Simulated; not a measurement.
# CuN (triplet): PBE, BLYP, r2SCAN, B97M-V, PBE0, B3LYP over vertical spin and charge gaps, def2-QZVPP

Aim: run CuN (triplet) with these functionals over vertical spin and charge gaps, and hold them against the top wave-function level at the same points.

Program: an electronic-structure code, Gaussian basis. Level of theory: def2-QZVPP, all electrons in the functionals. These are calculated values, not measurements.

To be run: PBE, BLYP, r2SCAN, B97M-V, PBE0, B3LYP, at charge 0, triplet; charge 0, singlet; charge 0, quintet; charge 1, doublet; charge 1, quartet.

2 further runs of the same task are left out: 2 set aside as unsound or not needed.

### 1 The system

The geometry is a PBE0/def2-TZVP stationary point (not a proven minimum).

2 atoms, charge 0, spin multiplicity 3.

Atoms are counted from 1 here; the program's logs count them from 0.

Bond lengths: Cu1–N2 1.810 Å.

No dispersion term is added; B97M-V holds VV10 nonlocal correlation. B3LYP takes the VWN-RPA correlation.

The geometry shown and the zero of energy belong to the point charge 0, triplet. The yardstick, UCCSD(T), and other wave-function levels (R restricted, U unrestricted, valence and pair active spaces) come from earlier runs.

### 2 PBE, charge 0, triplet

Contents of in.yaml:

```yaml
crystal:
  periodic: [false, false, false]
  atoms:
    - {symbol: Cu, position_ang: [0.000000, 0.000000, 0.000000]}
    - {symbol: N, position_ang: [0.000000, 0.000000, 1.810200]}
basis:
  gaussian: {orbitals: "def2-QZVPP.json"}
magnetization: {spin_polarized: true, initial_magnetization: 2}
hamiltonian: {xc: {name: PBE}}
output: {orbitals: {seedname: orbitals}}
```

Command:

```bash
$ dft run in.yaml --threads 2 --pin off --events-out ev --progress --plain --max-ram 24576MiB --backend cuda --devices 0, --max-vram 18GiB
```

Log, shortened:

```text
Functional definition: PBE
  name "PBE"
  cite "Perdew, Burke & Ernzerhof, Phys. Rev. Lett. 77, 3865 (1996) doi:10.1103/PhysRevLett.77.3865"
  parent pbe
[...]
727 factors; their error is unknown
[...]
mean field -46120.93874687 eV, -1694.9132370522 hartree, gradient 7.4e-6 eV, S^2 2.032944; 4 other end points of the search recorded, 0 dependent functions left out
reference -46120.93878781 eV, -1694.9132385568 hartree; 19, 17 occupied and 138, 140 virtual orbitals, 727 factors
Total energy: -46120.93878781 eV, -1694.9132385568 hartree
```

Run time: 5.5 s. Hardware: 1 × H100 (card shared with other runs) with 2 threads of AMD EPYC 7R13, shared host; peak host memory 0.79 GiB.

From the report: ⟨S²⟩ of the determinant 2.033 (pure triplet: 2.00).

### 3 PBE, charge 0, singlet

in.yaml: that of step 2 with these lines changed.

```diff
@@ -7,3 +7,3 @@
   gaussian: {orbitals: "def2-QZVPP.json"}
-magnetization: {spin_polarized: true, initial_magnetization: 2}
+magnetization: {spin_polarized: true, initial_magnetization: 0}
 hamiltonian: {xc: {name: PBE}}
```

Launched as before.

Log, shortened:

```text
Functional definition: PBE
  name "PBE"
  cite "Perdew, Burke & Ernzerhof, Phys. Rev. Lett. 77, 3865 (1996) doi:10.1103/PhysRevLett.77.3865"
  parent pbe
[...]
727 factors; their error is unknown
[...]
mean field -46120.50430145 eV, -1694.8972714778 hartree, gradient 5.5e-6 eV, S^2 1.004322; 20 other end points of the search recorded, 0 dependent functions left out
reference -46120.50434280 eV, -1694.8972729972 hartree; 18, 18 occupied and 139, 139 virtual orbitals, 727 factors
Total energy: -46120.50434280 eV, -1694.8972729972 hartree
```

It took 8 s on 1 × H100 (card shared with other runs) with 2 threads of AMD EPYC 7R13, shared host; peak host memory 0.83 GiB.

From the report: ⟨S²⟩ of the determinant 1.004 (pure singlet: 0.00). The determinant is far from a pure spin state, so its energy mixes those of several spin states (harmless only where they are near-degenerate, as at dissociation).

From charge 0, triplet: +41.9 kJ/mol.

### 4 PBE, charge 0, quintet

in.yaml: that of step 3 with these lines changed.

```diff
@@ -7,3 +7,3 @@
   gaussian: {orbitals: "def2-QZVPP.json"}
-magnetization: {spin_polarized: true, initial_magnetization: 0}
+magnetization: {spin_polarized: true, initial_magnetization: 4}
 hamiltonian: {xc: {name: PBE}}
```

Same command.

Log, shortened:

```text
Functional definition: PBE
  name "PBE"
  cite "Perdew, Burke & Ernzerhof, Phys. Rev. Lett. 77, 3865 (1996) doi:10.1103/PhysRevLett.77.3865"
  parent pbe
[...]
727 factors; their error is unknown
[...]
mean field -46119.20268974 eV, -1694.8494381294 hartree, gradient 5.1e-5 eV, S^2 6.008200; 1 other end points of the search recorded, 0 dependent functions left out
reference -46119.20273447 eV, -1694.8494397732 hartree; 20, 16 occupied and 137, 141 virtual orbitals, 727 factors
Total energy: -46119.20273447 eV, -1694.8494397732 hartree
```

It took 10 s on 1 × H100 (card shared with other runs) with 2 threads of AMD EPYC 7R13, shared host; peak host memory 0.79 GiB.

From the report: ⟨S²⟩ of the determinant 6.008 (pure quintet: 6.00).

From charge 0, triplet: +167.5 kJ/mol.

### 5 PBE, charge 1, doublet

in.yaml: that of step 4 with these lines changed.

```diff
@@ -7,3 +7,4 @@
   gaussian: {orbitals: "def2-QZVPP.json"}
-magnetization: {spin_polarized: true, initial_magnetization: 4}
+total_charge: 1
+magnetization: {spin_polarized: true, initial_magnetization: 1}
 hamiltonian: {xc: {name: PBE}}
```

Launched as before.

Log, shortened:

```text
Functional definition: PBE
  name "PBE"
  cite "Perdew, Burke & Ernzerhof, Phys. Rev. Lett. 77, 3865 (1996) doi:10.1103/PhysRevLett.77.3865"
  parent pbe
[...]
727 factors; their error is unknown
[...]
mean field -46111.17524561 eV, -1694.5544349990 hartree, gradient 2.5e-6 eV, S^2 1.658748; 20 other end points of the search recorded, 0 dependent functions left out
reference -46111.17528477 eV, -1694.5544364381 hartree; 18, 17 occupied and 139, 140 virtual orbitals, 727 factors
Total energy: -46111.17528477 eV, -1694.5544364381 hartree
```

Run time: 8 s. Hardware: 1 × H100 (card shared with other runs) with 2 threads of AMD EPYC 7R13, shared host; peak host memory 0.82 GiB.

From the report: ⟨S²⟩ of the determinant 1.659 (pure doublet: 0.75). The determinant is far from a pure spin state, so its energy mixes those of several spin states (harmless only where they are near-degenerate, as at dissociation).

From charge 0, triplet: +942.0 kJ/mol.

### 6 PBE, charge 1, quartet

in.yaml: that of step 5 with these lines changed.

```diff
@@ -8,3 +8,3 @@
 total_charge: 1
-magnetization: {spin_polarized: true, initial_magnetization: 1}
+magnetization: {spin_polarized: true, initial_magnetization: 3}
 hamiltonian: {xc: {name: PBE}}
```

The command is unchanged.

Log, shortened:

```text
Functional definition: PBE
  name "PBE"
  cite "Perdew, Burke & Ernzerhof, Phys. Rev. Lett. 77, 3865 (1996) doi:10.1103/PhysRevLett.77.3865"
  parent pbe
[...]
727 factors; their error is unknown
[...]
mean field -46111.78516050 eV, -1694.5768489576 hartree, gradient 2.5e-5 eV, S^2 3.759839; 0 other end points of the search recorded, 0 dependent functions left out
reference -46111.78520011 eV, -1694.5768504136 hartree; 19, 16 occupied and 138, 141 virtual orbitals, 727 factors
Total energy: -46111.78520011 eV, -1694.5768504136 hartree
```

Wall time 2.5 s (1 × H100 (card shared with other runs) with 2 threads of AMD EPYC 7R13, shared host); peak host memory 0.78 GiB.

From the report: ⟨S²⟩ of the determinant 3.760 (pure quartet: 3.75).

From charge 0, triplet: +883.2 kJ/mol.

### 7 BLYP, charge 0, triplet

Contents of in.yaml:

```yaml
crystal:
  periodic: [false, false, false]
  atoms:
    - {symbol: Cu, position_ang: [0.000000, 0.000000, 0.000000]}
    - {symbol: N, position_ang: [0.000000, 0.000000, 1.810200]}
basis:
  gaussian: {orbitals: "def2-QZVPP.json"}
magnetization: {spin_polarized: true, initial_magnetization: 2}
hamiltonian: {xc: {name: BLYP}}
```

Launched as before.

Log, shortened:

```text
Functional definition: BLYP
  name "BLYP"
  cite "Becke, Phys. Rev. A 38, 3098 (1988) doi:10.1103/PhysRevA.38.3098"
  cite "Lee, Yang & Parr, Phys. Rev. B 37, 785 (1988) doi:10.1103/PhysRevB.37.785"
[...]
727 factors; their error is unknown
[...]
mean field -46131.89213969 eV, -1695.3157668141 hartree, gradient 6.7e-5 eV, S^2 2.031772; 4 other end points of the search recorded, 0 dependent functions left out
reference -46131.89239551 eV, -1695.3157762152 hartree; 19, 17 occupied and 138, 140 virtual orbitals, 727 factors
Total energy: -46131.89239551 eV, -1695.3157762152 hartree
```

Wall time 4.2 s (1 × H100 (card shared with other runs) with 2 threads of AMD EPYC 7R13, shared host); peak host memory 0.79 GiB.

From the report: ⟨S²⟩ of the determinant 2.032 (pure triplet: 2.00).

### 8 BLYP, charge 0, singlet

in.yaml: that of step 7 with these lines changed.

```diff
@@ -7,3 +7,3 @@
   gaussian: {orbitals: "def2-QZVPP.json"}
-magnetization: {spin_polarized: true, initial_magnetization: 2}
+magnetization: {spin_polarized: true, initial_magnetization: 0}
 hamiltonian: {xc: {name: BLYP}}
```

The command is unchanged.

Log, shortened:

```text
Functional definition: BLYP
  name "BLYP"
  cite "Becke, Phys. Rev. A 38, 3098 (1988) doi:10.1103/PhysRevA.38.3098"
  cite "Lee, Yang & Parr, Phys. Rev. B 37, 785 (1988) doi:10.1103/PhysRevB.37.785"
[...]
727 factors; their error is unknown
[...]
mean field -46131.49269663 eV, -1695.3010875523 hartree, gradient 3.7e-6 eV, S^2 1.003899; 12 other end points of the search recorded, 0 dependent functions left out
reference -46131.49295331 eV, -1695.3010969853 hartree; 18, 18 occupied and 139, 139 virtual orbitals, 727 factors
Total energy: -46131.49295331 eV, -1695.3010969853 hartree
```

It took 21 s on 1 × H100 (card shared with other runs) with 2 threads of AMD EPYC 7R13, shared host; peak host memory 0.82 GiB.

From the report: ⟨S²⟩ of the determinant 1.004 (pure singlet: 0.00). The determinant is far from a pure spin state, so its energy mixes those of several spin states (harmless only where they are near-degenerate, as at dissociation).

From charge 0, triplet: +38.5 kJ/mol.

### 9 BLYP, charge 0, quintet

in.yaml: that of step 8 with these lines changed.

```diff
@@ -7,3 +7,3 @@
   gaussian: {orbitals: "def2-QZVPP.json"}
-magnetization: {spin_polarized: true, initial_magnetization: 0}
+magnetization: {spin_polarized: true, initial_magnetization: 4}
 hamiltonian: {xc: {name: BLYP}}
```

The command is unchanged.

Log, shortened:

```text
Functional definition: BLYP
  name "BLYP"
  cite "Becke, Phys. Rev. A 38, 3098 (1988) doi:10.1103/PhysRevA.38.3098"
  cite "Lee, Yang & Parr, Phys. Rev. B 37, 785 (1988) doi:10.1103/PhysRevB.37.785"
[...]
727 factors; their error is unknown
[...]
mean field -46130.05793040 eV, -1695.2483608659 hartree, gradient 6.5e-5 eV, S^2 6.008090; 1 other end points of the search recorded, 0 dependent functions left out
reference -46130.05818353 eV, -1695.2483701684 hartree; 20, 16 occupied and 137, 141 virtual orbitals, 727 factors
Total energy: -46130.05818353 eV, -1695.2483701684 hartree
```

Run time: 9 s. Hardware: 1 × H100 (card shared with other runs) with 2 threads of AMD EPYC 7R13, shared host; peak host memory 0.78 GiB.

From the report: ⟨S²⟩ of the determinant 6.008 (pure quintet: 6.00).

From charge 0, triplet: +177.0 kJ/mol.

### 10 BLYP, charge 1, doublet

in.yaml: that of step 9 with these lines changed.

```diff
@@ -7,3 +7,4 @@
   gaussian: {orbitals: "def2-QZVPP.json"}
-magnetization: {spin_polarized: true, initial_magnetization: 4}
+total_charge: 1
+magnetization: {spin_polarized: true, initial_magnetization: 1}
 hamiltonian: {xc: {name: BLYP}}
```

Launched as before.

Log, shortened:

```text
Functional definition: BLYP
  name "BLYP"
  cite "Becke, Phys. Rev. A 38, 3098 (1988) doi:10.1103/PhysRevA.38.3098"
  cite "Lee, Yang & Parr, Phys. Rev. B 37, 785 (1988) doi:10.1103/PhysRevB.37.785"
[...]
727 factors; their error is unknown
[...]
mean field -46122.14739534 eV, -1694.9576540644 hartree, gradient 8.7e-6 eV, S^2 1.614621; 20 other end points of the search recorded, 0 dependent functions left out
reference -46122.14765259 eV, -1694.9576635182 hartree; 18, 17 occupied and 139, 140 virtual orbitals, 727 factors
Total energy: -46122.14765259 eV, -1694.9576635182 hartree
```

It took 9.5 s on 1 × H100 (card shared with other runs) with 2 threads of AMD EPYC 7R13, shared host; peak host memory 0.82 GiB.

From the report: ⟨S²⟩ of the determinant 1.615 (pure doublet: 0.75). The determinant is far from a pure spin state, so its energy mixes those of several spin states (harmless only where they are near-degenerate, as at dissociation).

From charge 0, triplet: +940.2 kJ/mol.

### 11 BLYP, charge 1, quartet

in.yaml: that of step 10 with these lines changed.

```diff
@@ -8,3 +8,3 @@
 total_charge: 1
-magnetization: {spin_polarized: true, initial_magnetization: 1}
+magnetization: {spin_polarized: true, initial_magnetization: 3}
 hamiltonian: {xc: {name: BLYP}}
```

The command is unchanged.

Log, shortened:

```text
Functional definition: BLYP
  name "BLYP"
  cite "Becke, Phys. Rev. A 38, 3098 (1988) doi:10.1103/PhysRevA.38.3098"
  cite "Lee, Yang & Parr, Phys. Rev. B 37, 785 (1988) doi:10.1103/PhysRevB.37.785"
[...]
727 factors; their error is unknown
[...]
mean field -46122.67472790 eV, -1694.9770331784 hartree, gradient 5.0e-5 eV, S^2 3.759958; 0 other end points of the search recorded, 0 dependent functions left out
reference -46122.67498340 eV, -1694.9770425681 hartree; 19, 16 occupied and 138, 141 virtual orbitals, 727 factors
Total energy: -46122.67498340 eV, -1694.9770425681 hartree
```

It took 3 s on 1 × H100 (card shared with other runs) with 2 threads of AMD EPYC 7R13, shared host; peak host memory 0.78 GiB.

From the report: ⟨S²⟩ of the determinant 3.760 (pure quartet: 3.75).

From charge 0, triplet: +889.3 kJ/mol.

### 12 r2SCAN, charge 0, triplet

Contents of in.yaml:

```yaml
crystal:
  periodic: [false, false, false]
  atoms:
    - {symbol: Cu, position_ang: [0.000000, 0.000000, 0.000000]}
    - {symbol: N, position_ang: [0.000000, 0.000000, 1.810200]}
basis:
  gaussian: {orbitals: "def2-QZVPP.json"}
magnetization: {spin_polarized: true, initial_magnetization: 2}
hamiltonian: {xc: {name: r2SCAN}}
```

Launched as before.

Log, shortened:

```text
Functional definition: r2SCAN
  name "r2SCAN"
  cite "Furness, Kaplan, Ning, Perdew & Sun, J. Phys. Chem. Lett. 11, 8208 (2020) doi:10.1021/acs.jpclett.0c02405"
  cite "Furness, Kaplan, Ning, Perdew & Sun, J. Phys. Chem. Lett. 11, 9248 (2020) doi:10.1021/acs.jpclett.0c03077"
  parent r2scan
[...]
727 factors; their error is unknown
[...]
mean field -46127.92097847 eV, -1695.1698293309 hartree, gradient 5.1e-5 eV, S^2 2.066693; 2 other end points of the search recorded, 0 dependent functions left out
reference -46127.92099968 eV, -1695.1698301103 hartree; 19, 17 occupied and 138, 140 virtual orbitals, 727 factors
Total energy: -46127.92099968 eV, -1695.1698301103 hartree
```

Wall time 5 s (1 × H100 (card shared with other runs) with 2 threads of AMD EPYC 7R13, shared host); peak host memory 0.81 GiB.

From the report: ⟨S²⟩ of the determinant 2.067 (pure triplet: 2.00).

(Part 1 of 3 ends here.)
